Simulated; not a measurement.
## Molecular dynamics of NiSb8Os4

input.yaml

```yaml
crystal:
  lattice:
    - [6.747534, 0.0, 0.0]
    - [1.521768, 7.265684, 0.0]
    - [0.0, 0.0, 17.362148]
  atoms:
    - { symbol: Sb, position: [0.14920807, 0.2934526, 0.07268244] }
    - { symbol: Sb, position: [0.81841935, 0.5554433, 0.12886358] }
    - { symbol: Sb, position: [0.66684897, 0.19120474, 0.01016362] }
    - { symbol: Sb, position: [0.31339867, 0.74839007, 0.09418159] }
    - { symbol: Os, position: [0.0, 0.0, 0.0575966] }
    - { symbol: Os, position: [0.4867696, 0.41494606, 0.11525856] }
    - { symbol: Sb, position: [1.00171652, 0.09657894, 0.2729273] }
    - { symbol: Sb, position: [0.52460213, 0.4452063, 0.2655646] }
    - { symbol: Sb, position: [0.52284651, 1.02753264, 0.17267052] }
    - { symbol: Sb, position: [1.10714538, 0.6557595, 0.28105501] }
    - { symbol: Os, position: [0.90696526, 0.87451715, 0.16798716] }
    - { symbol: Os, position: [0.22385847, 0.30744843, 0.21999198] }
    - { symbol: Ni, position: [0.87826489, 0.43951377, 0.26361671], spin: 0.8 }
magnetization:
  spin_polarized: true
basis:
  ecutwfc: 420.0
kpoints:
  mp_grid: { grid: [2, 2, 1] }
hamiltonian:
  xc: lda
scf:
  occupations: { method: fermi_dirac, width: 0.05 }
  lower_state_search: "off"
md:
  timestep: 3
  n_steps: 140
  ensemble: nvt_langevin
  temperature: 700.0
  initial_velocities: maxwell_boltzmann
  seed: 421530
  friction: 0.02
  constraints: [{ sites: [4] }]
```

Launched with:

```bash
$ dft run input.yaml --threads 4 --pin off --max-ram 10240MiB --backend cpu --events-out ev --progress --plain --runs-dir out
```

It starts from a partly relaxed structure (largest force component 0.11 eV/Å).

Output, in part (warnings, step lines):

```
WARN: the starting moments were not kept: the SCF closed with an absolute magnetisation of 1.8e-5 μB, where they sum to 0.8 μB in size (1 site). That is at most 0.1 of that sum. Measured as dr2_m measures the in/out step, that magnetisation stands 3.6e-11 eV from none, at or under the dr2_threshold …
md step     0: t =     0.00 fs  T =   700.0 K  F+E_penalty+E_count = -100925.12440500 eV  E_kin = 1.085784 eV  (24 SCF iters)
md step     1: t =     3.00 fs  T =   654.7 K  F+E_penalty+E_count = -100925.11674742 eV  E_kin = 1.015556 eV  (13 SCF iters)
md step     2: t =     6.00 fs  T =   637.4 K  F+E_penalty+E_count = -100925.10101541 eV  E_kin = 0.988740 eV  (12 SCF iters)
md step     3: t =     9.00 fs  T =   570.1 K  F+E_penalty+E_count = -100925.08121571 eV  E_kin = 0.884229 eV  (12 SCF iters)
md step     4: t =    12.00 fs  T =   440.8 K  F+E_penalty+E_count = -100925.05827698 eV  E_kin = 0.683734 eV  (12 SCF iters)
md step     5: t =    15.00 fs  T =   606.4 K  F+E_penalty+E_count = -100925.03086611 eV  E_kin = 0.940550 eV  (12 SCF iters)
md step     6: t =    18.00 fs  T =   590.9 K  F+E_penalty+E_count = -100924.99599624 eV  E_kin = 0.916595 eV  (12 SCF iters)
md step     7: t =    21.00 fs  T =   745.9 K  F+E_penalty+E_count = -100924.95058645 eV  E_kin = 1.157023 eV  (13 SCF iters)
[... lines left out ...]
md step   140: t =   420.00 fs  T =   903.5 K  F+E_penalty+E_count = -100923.93776406 eV  E_kin = 1.401432 eV  (9 SCF iters)
```

The steps, from the saved trajectory:

| time (fs) | T (K) | potential energy less start (eV) |
| --- | --- | --- |
| 0 | 700 | 0.000 |
| 12 | 441 | 0.066 |
| 24 | 648 | 0.225 |
| 36 | 540 | 0.360 |
| 48 | 633 | 0.521 |
| 60 | 764 | 0.671 |
| 72 | 701 | 0.780 |
| 84 | 805 | 0.901 |
| 96 | 605 | 0.989 |
| 108 | 602 | 0.988 |
| 120 | 512 | 0.891 |
| 132 | 689 | 0.792 |
| 144 | 712 | 0.732 |
| 156 | 597 | 0.668 |
| 168 | 590 | 0.595 |
| 180 | 853 | 0.601 |
| 192 | 684 | 0.712 |
| 204 | 571 | 0.814 |
| 216 | 579 | 0.771 |
| 228 | 603 | 0.708 |
| 240 | 510 | 0.684 |
| 252 | 807 | 0.597 |
| 264 | 930 | 0.528 |
| 276 | 733 | 0.571 |
| 288 | 753 | 0.672 |
| 300 | 598 | 0.734 |
| 312 | 493 | 0.744 |
| 324 | 629 | 0.773 |
| 336 | 782 | 0.839 |
| 348 | 818 | 0.928 |
| 360 | 529 | 1.070 |
| 372 | 518 | 1.165 |
| 384 | 507 | 1.225 |
| 396 | 594 | 1.206 |
| 408 | 843 | 1.204 |
| 420 | 903 | 1.187 |

The run went to its last step. A run of 0.42 ps of so small a system gives no equilibrium averages. Limits of this set-up: coarse k mesh, thin slab, slab without dipole correction, a typed lattice constant that wasn't relaxed here.

Mean squared displacements from the first frame to the last: Sb 0.12 Å², Os 0.01 Å², Ni 0.06 Å².

Last frame:

```xyz
13
Lattice="6.7475 0.0000 0.0000 1.5218 7.2657 0.0000 0.0000 0.0000 17.3621" Properties=species:S:1:pos:R:3
Sb 1.464 2.288 1.133
Sb 6.279 4.230 1.900
Sb 4.529 1.263 0.188
Sb 3.080 5.401 1.760
Os 0.000 0.000 1.000
Os 3.848 2.946 1.958
Sb 6.698 0.908 4.834
Sb 4.117 3.466 4.428
Sb 4.907 7.032 3.198
Sb 8.370 5.141 5.098
Os 7.343 6.347 2.933
Os 1.983 2.178 3.737
Ni 6.739 3.331 4.421
```

The run took 23 min on 4 threads of Intel(R) Xeon(R) CPU @ 2.80GHz (Skylake/Cascade Lake) (shared host), peak memory 2.4 GiB.
